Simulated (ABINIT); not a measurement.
FeB2: single point with PBEsol

FeB2:

```
CELL_PARAMETERS angstrom
3.04500 0.00000 0.00000
-1.52250 2.63705 0.00000
0.00000 0.00000 3.03500
ATOMIC_POSITIONS crystal
Fe 0.00000 0.00000 0.00000
B 0.66667 0.33333 0.50000
B 0.33333 0.66667 0.50000
```

* Program: ABINIT 10.8.3 (patched build)
* Task: single point
* Functional: PBEsol
* Potentials or basis: JTH PAW PBE v2.0
* Cutoff: 707 eV
* k mesh: 10 × 10 × 9
* Occupations: fermi-dirac, width 0.05 eV
* Spin: collinear spin, ferromagnetic start
* Starting moments: [5.0, 0.0, 0.0] μB
* Fine-grid cutoff: 1306.15 eV

```
Pressure               : -19.0 GPa
Band gap on the k mesh : none (metal or under the smearing width)
Net moment             : 2.17 μB per cell
Site moments           : Fe +2.04; B +0.06 μB
```

Stress tensor (GPa, compression positive):
```
-19.45   0.00   0.00
  0.00 -19.45   0.00
  0.00   0.00 -17.99
```

Levels at points of the mesh, in eV from the Fermi level:
Spin up:
| k point | band 9 | band 10 | band 11 | band 12 | band 13 | band 14 | band 15 | band 16 |
| --- | --- | --- | --- | --- | --- | --- | --- | --- |
| (0.00, 0.00, 0.00) | -2.34 | -2.29 | -2.29 | 1.00 | 1.00 | 4.59 | 4.59 | 6.78 |
| (0.50, 0.00, 0.00) | -4.08 | -2.50 | -1.96 | -1.61 | 3.66 | 4.16 | 5.53 | 7.49 |
Spin down:
| k point | band 8 | band 9 | band 10 | band 11 | band 12 | band 13 |
| --- | --- | --- | --- | --- | --- | --- |
| (0.00, 0.00, 0.00) | -2.59 | -2.29 | -0.50 | -0.50 | 2.21 | 2.21 |
| (0.50, 0.00, 0.00) | -3.26 | -2.87 | -0.76 | 0.11 | 0.57 | 3.68 |

It took 3.1 min on 1 thread of Arm Neoverse V2, on a shared host, peak memory 0.19 GiB.

Caveat: the PAW data sets were made with another functional, which shifts forces and pressure a little; a cell with one magnetic atom can't hold antiferromagnetic order, which such compounds often take; the atomic spheres overlap.
